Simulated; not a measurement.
# CHOSbSe: single points with varied inputs

Aim: run CHOSbSe under a spread of inputs, and see what each costs and gives.

Computed with an electronic-structure code, Gaussian basis. Level: the settings change from run to run.

**1. The relaxed structure**

The geometry comes from an earlier relaxation with PBE0-D4 in a triple-zeta def2 set; it is a stationary point. Sb takes a core potential in def2 sets; no spin-orbit term is included.

SMILES `O=[C]1[Se][SbH]1`, 5 atoms, charge 0, spin multiplicity 1.

Atoms are counted from 1 here; the program's logs count them from 0.

Bond lengths: O1–C2 1.176 Å, C2–Se3 1.912 Å, C2–Sb4 2.203 Å, Se3–Sb4 2.616 Å, Sb4–H5 1.717 Å. Angles: O1–C2–Se3 137.2°, O1–C2–Sb4 144.2°, Se3–C2–Sb4 78.6°, C2–Se3–Sb4 55.6°, C2–Sb4–Se3 45.7°, C2–Sb4–H5 91.7°, Se3–Sb4–H5 94.4°.

**2. PBE/def2-TZVP**

This run has atoms shaken by 0.03 Å, D4 dispersion, the search for lower states set to off.

Input file in.yaml:

```yaml
crystal:
  periodic: [false, false, false]
  atoms:
    - {symbol: O, position_ang: [0.917981, -1.632201, 0.689246]}
    - {symbol: C, position_ang: [0.118695, -0.768571, 0.388794]}
    - {symbol: Se, position_ang: [-1.664545, -0.647161, -0.271162]}
    - {symbol: Sb, position_ang: [-0.095017, 1.433266, 0.319265]}
    - {symbol: H, position_ang: [0.639454, 1.478014, -1.184119]}
basis:
  gaussian: {orbitals: def2-TZVP}
hamiltonian: {xc: {name: PBE}, dispersion: d4}
scf: {lower_state_search: off}
output: {forces: true}
```

On the command line:

```console
$ dft run in.yaml --threads 2 --pin off --events-out ev --progress --plain --max-ram 4352MiB
```

The program printed:

```text
Functional definition: PBE
  name "PBE"
  cite "Perdew, Burke & Ernzerhof, Phys. Rev. Lett. 77, 3865 (1996) doi:10.1103/PhysRevLett.77.3865"
  parent pbe
  parameter kappa = 0.804
  parameter beta = 0.06672455060314922
  exchange = pbe_x(kappa = kappa, mu = beta*pi^2/3)
  correlation = pbe_c(beta = beta)
these checks for a lower state are left out or cut short: stability, starts, cluster_reference, orbital_swaps, neighbouring_geometries, increment
1145 factors; their error is unknown
mean field evaluation 1: about -74963.0564 eV, gradient 7.6e1 eV
mean field evaluation 2: about -74642.8734 eV, gradient 2.5e2 eV
mean field evaluation 4: about -74959.0281 eV, gradient 8.7e1 eV
mean field evaluation 8: about -74975.6504 eV, gradient 8.2e-1 eV
mean field evaluation 16: about -74975.6173 eV, gradient 1.6e-3 eV
mean field -74975.61729275 eV, -2755.3031152100 hartree, gradient 9.0e-6 eV, S^2 0.000000; 0 other end points of the search recorded, 0 dependent functions left out
the calculation of the forces begins
reference -74975.61732828 eV, -2755.3031165156 hartree; 36, 36 occupied and 130, 130 virtual orbitals, 1145 factors
Total energy: -74975.78688605 eV, -2755.3093476487 hartree
Atom 0 at     0.917981    -1.632201     0.689246 Å, force    -1.220813     1.132323    -0.463747 eV/Å
Atom 1 at     0.118695    -0.768571     0.388794 Å, force     1.409031    -1.332550     0.580141 eV/Å
Atom 2 at    -1.664545    -0.647161    -0.271162 Å, force    -0.033934     0.099040    -0.058091 eV/Å
Atom 3 at    -0.095017     1.433266     0.319265 Å, force    -0.495609     0.075370     0.747989 eV/Å
Atom 4 at     0.639454     1.478014    -1.184119 Å, force     0.341325     0.025817    -0.806292 eV/Å
Dipole moment:    -0.116607     0.537863    -0.030520 e Å
Checks for a lower state left out: stability, starts, cluster_reference, orbital_swaps, neighbouring_geometries, increment
```

Run time: 1.6 s. Hardware: 2 threads of Arm Neoverse V2, shared host.

Largest force 2.024 eV/Å, dipole 2.65 D.

**3. revPBE/STO-3G**

Options: D3(BJ) dispersion, the search for lower states set to off.

Input file in.yaml:

```yaml
crystal:
  periodic: [false, false, false]
  atoms:
    - {symbol: O, position_ang: [0.922222, -1.616947, 0.713034]}
    - {symbol: C, position_ang: [0.172955, -0.761785, 0.413597]}
    - {symbol: Se, position_ang: [-1.594513, -0.632603, -0.303000]}
    - {symbol: Sb, position_ang: [-0.105802, 1.422027, 0.335546]}
    - {symbol: H, position_ang: [0.655038, 1.515607, -1.200577]}
basis:
  gaussian: {orbitals: STO-3G}
hamiltonian: {xc: {name: revPBE}, dispersion: d3bj}
scf: {lower_state_search: off}
```

Same command.

The program printed, shortened:

```text
Functional definition: revPBE
  name "revPBE"
  cite "Zhang & Yang, Phys. Rev. Lett. 80, 890 (1998) doi:10.1103/PhysRevLett.80.890"
  cite "Perdew, Burke & Ernzerhof, Phys. Rev. Lett. 77, 3865 (1996) doi:10.1103/PhysRevLett.77.3865"
[...]
615 factors; integrals over basis functions are off by at most 3.3e-5 eV
[...]
mean field -237831.71326891 eV, -8740.1542545071 hartree, gradient 5.6e-6 eV, S^2 0.000000; 0 other end points of the search recorded, 0 dependent functions left out
reference -237831.71329052 eV, -8740.1542553014 hartree; 50, 50 occupied and 6, 6 virtual orbitals, 615 factors
Total energy: -237832.06506693 eV, -8740.1671828459 hartree
Checks for a lower state left out: stability, starts, cluster_reference, orbital_swaps, neighbouring_geometries, increment
```

Run time: 0.5 s. Hardware: 2 threads of Arm Neoverse V2, shared host.

**4. PBE-QIDH/ANO-RCC-VTZP**

Options: multiplicity 3, atoms shaken by 0.03 Å.

Input file in.yaml:

```yaml
crystal:
  periodic: [false, false, false]
  atoms:
    - {symbol: O, position_ang: [0.959871, -1.606333, 0.651795]}
    - {symbol: C, position_ang: [0.236964, -0.761553, 0.471369]}
    - {symbol: Se, position_ang: [-1.619842, -0.712683, -0.308338]}
    - {symbol: Sb, position_ang: [-0.101756, 1.452445, 0.304071]}
    - {symbol: H, position_ang: [0.670244, 1.464569, -1.201459]}
basis:
  gaussian: {orbitals: ANO-RCC-VTZP}
magnetization: {spin_polarized: true, initial_magnetization: 2}
hamiltonian: {xc: {name: PBE-QIDH}}
output: {forces: true}
```

The command is unchanged.

The program printed, shortened:

```text
Functional definition: PBE-QIDH
  name "PBE-QIDH"
  cite "Brémond, Sancho-García, Pérez-Jiménez & Adamo, J. Chem. Phys. 141, 031101 (2014) doi:10.1063/1.4890314"
  cite "Perdew, Burke & Ernzerhof, Phys. Rev. Lett. 77, 3865 (1996) doi:10.1103/PhysRevLett.77.3865"
[...]
1301 factors; integrals over basis functions are off by at most 8.7e-4 eV
[...]
mean field -245513.47989602 eV, -9022.4539711649 hartree, gradient 6.4e-6 eV, S^2 2.031452; 6 other end points of the search recorded, 0 dependent functions left out
29 core orbitals not correlated: weight in the atoms' cores, before any rotation towards them, 1.000 or more for the frozen orbitals, at most 0.000 for the correlated occupied ones
reference -245513.47991709 eV, -9022.4539719394 hartree; 22, 20 occupied and 134, 136 virtual orbitals, 1301 factors
second order -34.46176918 eV of doubles, -0.00000000 eV of singles
[...]
Total energy: -245524.96717349 eV, -9022.8761208255 hartree
Relativity: scalar
Atom 0 at     0.959871    -1.606333     0.651795 Å, force     2.423779    -2.299343     0.805396 eV/Å
Atom 1 at     0.236964    -0.761553     0.471369 Å, force    -3.373229     1.219148    -1.344563 eV/Å
Atom 2 at    -1.619842    -0.712683    -0.308338 Å, force     0.416156    -0.778130     0.292856 eV/Å
Atom 3 at    -0.101756     1.452445     0.304071 Å, force     0.459860     1.856762     0.300669 eV/Å
Atom 4 at     0.670244     1.464569    -1.201459 Å, force     0.073434     0.001563    -0.054357 eV/Å
Dipole moment:     0.033185     0.298588     0.022580 e Å
```

It took 97 s on 2 threads of Arm Neoverse V2, shared host; peak memory 1.1 GiB.

Largest force 3.831 eV/Å, dipole 1.45 D, ⟨S²⟩ 2.031.

**5. revPBE0/def2-mTZVP**

Options: D3(BJ) with three-body dispersion, high accuracy.

Input file in.yaml:

```yaml
crystal:
  periodic: [false, false, false]
  atoms:
    - {symbol: O, position_ang: [0.922222, -1.616947, 0.713034]}
    - {symbol: C, position_ang: [0.172955, -0.761785, 0.413597]}
    - {symbol: Se, position_ang: [-1.594513, -0.632603, -0.303000]}
    - {symbol: Sb, position_ang: [-0.105802, 1.422027, 0.335546]}
    - {symbol: H, position_ang: [0.655038, 1.515607, -1.200577]}
basis:
  gaussian: {orbitals: def2-mTZVP}
hamiltonian: {xc: {name: revPBE0}, dispersion: d3bjatm}
accuracy: high
```

Launched as before.

The program printed, shortened:

```text
Functional definition: revPBE0
  name "revPBE0"
  cite "Zhang & Yang, Phys. Rev. Lett. 80, 890 (1998) doi:10.1103/PhysRevLett.80.890"
  cite "Adamo & Barone, J. Chem. Phys. 110, 6158 (1999) doi:10.1063/1.478522"
  cite "Perdew, Burke & Ernzerhof, Phys. Rev. Lett. 77, 3865 (1996) doi:10.1103/PhysRevLett.77.3865"
[...]
2301 factors; integrals over basis functions are off by at most 4.6e-9 eV
[...]
mean field -74983.32809491 eV, -2755.5864819626 hartree, gradient 4.4e-8 eV, S^2 0.000000; 0 other end points of the search recorded, 0 dependent functions left out
reference -74983.32809781 eV, -2755.5864820694 hartree; 36, 36 occupied and 82, 82 virtual orbitals, 2301 factors
Total energy: -74983.65759213 eV, -2755.5985907624 hartree
```

Wall time 6.5 s (2 threads of Arm Neoverse V2, shared host); peak memory 0.51 GiB.

**6. r2SCANh/ANO-RCC-VTZP**

Set apart from the defaults: charge +1, multiplicity 2, relativity set to none.

Edit in.yaml of step 5 so:

```diff
@@ -9,4 +9,6 @@
 basis:
-  gaussian: {orbitals: def2-mTZVP}
-hamiltonian: {xc: {name: revPBE0}, dispersion: d3bjatm}
-accuracy: high
+  gaussian: {orbitals: ANO-RCC-VTZP}
+total_charge: 1
+magnetization: {spin_polarized: true, initial_magnetization: 1}
+hamiltonian: {xc: {name: r2SCANh}, pseudopotentials: {relativity: none}}
+output: {forces: true}
```

The command is unchanged.

The program printed, shortened:

```text
Functional definition: r2SCANh
  name "r2SCANh"
  cite "Bursch, Neugebauer, Ehlert & Grimme, J. Chem. Phys. 156, 134105 (2022) doi:10.1063/5.0086040"
  cite "Furness, Kaplan, Ning, Perdew & Sun, J. Phys. Chem. Lett. 11, 8208 (2020) doi:10.1021/acs.jpclett.0c02405"
  cite "Furness, Kaplan, Ning, Perdew & Sun, J. Phys. Chem. Lett. 11, 9248 (2020) doi:10.1021/acs.jpclett.0c03077"
  parent r2scan
[...]
1307 factors; integrals over basis functions are off by at most 8.2e-4 eV
[...]
mean field -234581.10367149 eV, -8620.6965551445 hartree, gradient 5.9e-6 eV, S^2 0.774761; 3 other end points of the search recorded, 0 dependent functions left out
[...]
reference -234581.10375435 eV, -8620.6965581894 hartree; 50, 49 occupied and 135, 136 virtual orbitals, 1307 factors
WARN: the results are in doubt because the basis set is contracted for relativity, which is off
Total energy: -234581.10375435 eV, -8620.6965581894 hartree
Atom 0 at     0.922222    -1.616947     0.713034 Å, force    -1.201594     2.334810    -0.563356 eV/Å
Atom 1 at     0.172955    -0.761785     0.413597 Å, force    -3.965640     0.235498    -1.124789 eV/Å
Atom 2 at    -1.594513    -0.632603    -0.303000 Å, force     6.404457     2.153216     2.105109 eV/Å
Atom 3 at    -0.105802     1.422027     0.335546 Å, force     0.721132    -4.341578    -3.285124 eV/Å
Atom 4 at     0.655038     1.515607    -1.200577 Å, force    -1.958355    -0.381946     2.868159 eV/Å
Dipole moment:    -0.022684     0.255479    -0.138546 e Å
In doubt: the basis set is contracted for relativity, which is off
```

Wall time 59 s (2 threads of Arm Neoverse V2, shared host); peak memory 0.88 GiB.

Largest force 7.077 eV/Å, ⟨S²⟩ 0.775. The log holds a warning on this run.

**7. SVWN5/ANO-RCC-VTZP**

This run has coordinates scaled by 1.05.

Input file in.yaml:

```yaml
crystal:
  periodic: [false, false, false]
  atoms:
    - {symbol: O, position_ang: [0.968333, -1.697794, 0.748685]}
    - {symbol: C, position_ang: [0.181603, -0.799874, 0.434277]}
    - {symbol: Se, position_ang: [-1.674239, -0.664234, -0.318150]}
    - {symbol: Sb, position_ang: [-0.111092, 1.493128, 0.352324]}
    - {symbol: H, position_ang: [0.687790, 1.591387, -1.260606]}
basis:
  gaussian: {orbitals: ANO-RCC-VTZP}
hamiltonian: {xc: {name: SVWN5}}
```

Launched as before.

The program printed:

```text
Functional definition: SVWN5
  name "SVWN5"
  cite "Dirac, Proc. Camb. Phil. Soc. 26, 376 (1930) doi:10.1017/S0305004100016108"
  cite "Slater, Phys. Rev. 81, 385 (1951) doi:10.1103/PhysRev.81.385"
  cite "Vosko, Wilk & Nusair, Can. J. Phys. 58, 1200 (1980) doi:10.1139/p80-159"
  exchange = slater_x
  correlation = vwn5_c
1538 factors; their error is unknown
mean field evaluation 1: about -245275.4774 eV, gradient 6.8e1 eV
mean field evaluation 2: about -244979.5933 eV, gradient 2.4e2 eV
mean field evaluation 4: about -245274.1249 eV, gradient 7.1e1 eV
mean field evaluation 8: about -245285.6449 eV, gradient 7.5e-1 eV
mean field evaluation 16: about -245285.6014 eV, gradient 9.9e-4 eV
mean field -245285.60142715 eV, -9014.0795918958 hartree, gradient 3.8e-5 eV, S^2 0.000000; 0 other end points of the search recorded, 0 dependent functions left out
reference -245285.60148759 eV, -9014.0795941167 hartree; 50, 50 occupied and 135, 135 virtual orbitals, 1538 factors
Total energy: -245285.60148759 eV, -9014.0795941167 hartree
Relativity: scalar
```

Wall time 3.7 s (2 threads of Arm Neoverse V2, shared host); peak memory 0.35 GiB.

**8. wPBEh/def2-TZVPD**

Input file in.yaml:

```yaml
crystal:
  periodic: [false, false, false]
  atoms:
    - {symbol: O, position_ang: [0.922222, -1.616947, 0.713034]}
    - {symbol: C, position_ang: [0.172955, -0.761785, 0.413597]}
    - {symbol: Se, position_ang: [-1.594513, -0.632603, -0.303000]}
    - {symbol: Sb, position_ang: [-0.105802, 1.422027, 0.335546]}
    - {symbol: H, position_ang: [0.655038, 1.515607, -1.200577]}
basis:
  gaussian: {orbitals: def2-TZVPD}
hamiltonian: {xc: {name: wPBEh}}
output: {forces: true}
```

Launched as before.

The program printed, shortened:

```text
Functional definition: wPBEh
  name "wPBEh"
  cite "Heyd, Scuseria & Ernzerhof, J. Chem. Phys. 118, 8207 (2003) doi:10.1063/1.1564060"
  cite "Krukau, Vydrov, Izmaylov & Scuseria, J. Chem. Phys. 125, 224106 (2006) doi:10.1063/1.2404663"
  cite "Heyd & Scuseria, J. Chem. Phys. 120, 7274 (2004) doi:10.1063/1.1668634"
  cite "Ernzerhof & Perdew, J. Chem. Phys. 109, 3313 (1998) doi:10.1063/1.476928"
  cite "Perdew, Burke & Ernzerhof, Phys. Rev. Lett. 77, 3865 (1996) doi:10.1103/PhysRevLett.77.3865"
  parent pbe
[...]
1345 factors; their error is unknown
85 factors; integrals over basis functions are off by at most 2.9e-5 eV
[...]
mean field -74977.56706697 eV, -2755.3747680910 hartree, gradient 6.5e-5 eV, S^2 0.000000; 0 other end points of the search recorded, 0 dependent functions left out
[...]
reference -74977.56711875 eV, -2755.3747699937 hartree; 36, 36 occupied and 163, 163 virtual orbitals, 1345 factors
Total energy: -74977.56711875 eV, -2755.3747699937 hartree
Atom 0 at     0.922222    -1.616947     0.713034 Å, force     0.022235    -0.027107     0.009511 eV/Å
Atom 1 at     0.172955    -0.761785     0.413597 Å, force     0.008865    -0.018698     0.002866 eV/Å
Atom 2 at    -1.594513    -0.632603    -0.303000 Å, force    -0.065383    -0.051176    -0.022718 eV/Å
Atom 3 at    -0.105802     1.422027     0.335546 Å, force     0.015008     0.088962     0.040792 eV/Å
Atom 4 at     0.655038     1.515607    -1.200577 Å, force     0.019275     0.008019    -0.030450 eV/Å
Dipole moment:    -0.099439     0.549978    -0.015579 e Å
```

It took 7 s on 2 threads of Arm Neoverse V2, shared host; peak memory 0.62 GiB.

Largest force 0.099 eV/Å, dipole 2.69 D.

**9. wB97/def2-TZVPD**

Options: unrestricted orbitals, atoms shaken by 0.08 Å, a grid of angular degree 47, the search for lower states set to light.

Input file in.yaml:

```yaml
crystal:
  periodic: [false, false, false]
  atoms:
    - {symbol: O, position_ang: [1.037937, -1.578666, 0.663243]}
    - {symbol: C, position_ang: [0.160936, -0.735360, 0.390368]}
    - {symbol: Se, position_ang: [-1.529398, -0.580284, -0.350815]}
    - {symbol: Sb, position_ang: [-0.260232, 1.492613, 0.399221]}
    - {symbol: H, position_ang: [0.595230, 1.434615, -1.186727]}
basis:
  gaussian: {orbitals: def2-TZVPD, final_grid: {core_spheres: 20, valence_spheres: 16, degree: 47}}
magnetization: {spin_polarized: true, initial_magnetization: 0}
hamiltonian: {xc: {name: wB97}}
scf: {lower_state_search: light}
output: {forces: true}
```

Same command.

The program printed, shortened:

```text
Functional definition: wB97
  name "wB97"
  cite "Chai & Head-Gordon, J. Chem. Phys. 128, 084106 (2008) doi:10.1063/1.2834918"
  cite "Becke, J. Chem. Phys. 107, 8554 (1997) doi:10.1063/1.475007"
[...]
  # The coefficients of nought are those of the uniform gas.
[...]
      + integral(e_c_pw_opposite_spin*poly(b97_u_opposite, 1, cos1, cos2, cos3, cos4))
1245 factors; their error is unknown
411 factors; integrals over basis functions are off by at most 4.1e-5 eV
[...]
mean field -74992.39806705 eV, -2755.9197972911 hartree, gradient 4.9e-5 eV, S^2 0.000000; 1 other end points of the search recorded, 0 dependent functions left out
[...]
reference -74992.39805308 eV, -2755.9197967775 hartree; 36, 36 occupied and 163, 163 virtual orbitals, 1245 factors
Total energy: -74992.39805308 eV, -2755.9197967775 hartree
Atom 0 at     1.037937    -1.578666     0.663243 Å, force    -3.576897     3.195395    -1.093474 eV/Å
Atom 1 at     0.160936    -0.735360     0.390368 Å, force     3.394171    -2.154314     1.290622 eV/Å
Atom 2 at    -1.529398    -0.580284    -0.350815 Å, force    -0.522889    -0.721546    -0.134570 eV/Å
Atom 3 at    -0.260232     1.492613     0.399221 Å, force     1.216639    -0.764275    -1.153632 eV/Å
Atom 4 at     0.595230     1.434615    -1.186727 Å, force    -0.511024     0.444740     1.091054 eV/Å
Dipole moment:    -0.312796     0.640810    -0.004930 e Å
```

Run time: 18 s. Hardware: 2 threads of Arm Neoverse V2, shared host; peak memory 0.56 GiB.

Largest force 4.919 eV/Å, dipole 3.43 D, ⟨S²⟩ 0.000.

**10. PBE0-DH/x2c-TZVPPall**

Set apart from the defaults: high accuracy.

Input file in.yaml:

```yaml
crystal:
  periodic: [false, false, false]
  atoms:
    - {symbol: O, position_ang: [0.922222, -1.616947, 0.713034]}
    - {symbol: C, position_ang: [0.172955, -0.761785, 0.413597]}
    - {symbol: Se, position_ang: [-1.594513, -0.632603, -0.303000]}
    - {symbol: Sb, position_ang: [-0.105802, 1.422027, 0.335546]}
    - {symbol: H, position_ang: [0.655038, 1.515607, -1.200577]}
basis:
  gaussian: {orbitals: x2c-TZVPPall}
hamiltonian: {xc: {name: PBE0-DH}}
accuracy: high
output: {forces: true}
```

Launched as before.

The program printed, shortened:

```text
Functional definition: PBE0-DH
  name "PBE0-DH"
  cite "Brémond & Adamo, J. Chem. Phys. 135, 024106 (2011) doi:10.1063/1.3604569"
  cite "Perdew, Burke & Ernzerhof, Phys. Rev. Lett. 77, 3865 (1996) doi:10.1103/PhysRevLett.77.3865"
[...]
3035 factors; integrals over basis functions are off by at most 6.3e-9 eV
[...]
mean field -245544.60840685 eV, -9023.5979228384 hartree, gradient 5.6e-8 eV, S^2 0.000000; 0 other end points of the search recorded, 0 dependent functions left out
29 core orbitals not correlated: weight in the atoms' cores, before any rotation towards them, 1.000 or more for the frozen orbitals, at most 0.000 for the correlated occupied ones
reference -245544.60840818 eV, -9023.5979228872 hartree; 21, 21 occupied and 134, 134 virtual orbitals, 3035 factors
second order -34.50533613 eV of doubles, -0.00000000 eV of singles
[...]
Total energy: -245548.92157519 eV, -9023.7564288514 hartree
Relativity: scalar
Atom 0 at     0.922222    -1.616947     0.713034 Å, force    -0.231873     0.243867    -0.093520 eV/Å
Atom 1 at     0.172955    -0.761785     0.413597 Å, force     0.097401    -0.091180     0.041712 eV/Å
Atom 2 at    -1.594513    -0.632603    -0.303000 Å, force     0.203354     0.099524     0.080299 eV/Å
Atom 3 at    -0.105802     1.422027     0.335546 Å, force     0.004106    -0.239305    -0.168331 eV/Å
Atom 4 at     0.655038     1.515607    -1.200577 Å, force    -0.072989    -0.012907     0.139841 eV/Å
Dipole moment:    -0.091329     0.542370    -0.024963 e Å
```

Wall time 57 s (2 threads of Arm Neoverse V2, shared host); peak memory 1.1 GiB.

Largest force 0.349 eV/Å, dipole 2.64 D.

**11. The runs in one table**

```
                level  charge  multiplicity  geometry  functions  energy (eV)   time
        PBE/def2-TZVP       0             1    shaken        166   -74975.787  1.6 s
        revPBE/STO-3G       0             1   relaxed         56  -237832.065  0.5 s
PBE-QIDH/ANO-RCC-VTZP       0             3    shaken        185  -245524.967   97 s
   revPBE0/def2-mTZVP       0             1   relaxed        118   -74983.658  6.5 s
 r2SCANh/ANO-RCC-VTZP       1             2   relaxed        185  -234581.104   59 s
   SVWN5/ANO-RCC-VTZP       0             1    scaled        185  -245285.601  3.7 s
     wPBEh/def2-TZVPD       0             1   relaxed        199   -74977.567    7 s
      wB97/def2-TZVPD       0             1    shaken        199   -74992.398   18 s
 PBE0-DH/x2c-TZVPPall       0             1   relaxed        184  -245548.922   57 s
```

**12. What came out**

| quantity | value |
| --- | --- |
| runs | 9 |
| quickest | revPBE/STO-3G, 0.5 s |
| slowest | PBE-QIDH/ANO-RCC-VTZP, 97 s |
| spread of total energies, same state and geometry | 170571.4 eV |
| dipole, same state and geometry | 2.64 to 2.69 D |

In words: Run time spans a factor of 193, from revPBE/STO-3G to PBE-QIDH/ANO-RCC-VTZP. The jobs differ in tasks and options as well as level. Total energies at one charge and spin differ by 170571 eV between levels, so only differences within one level mean anything. At the PBE0-D4/def2-TZVP geometry and in the same state, runs without warnings or point charges leave forces up to 0.35 eV/Å (PBE0-DH/x2c-TZVPPall), against 4.9 eV/Å where the atoms were moved.
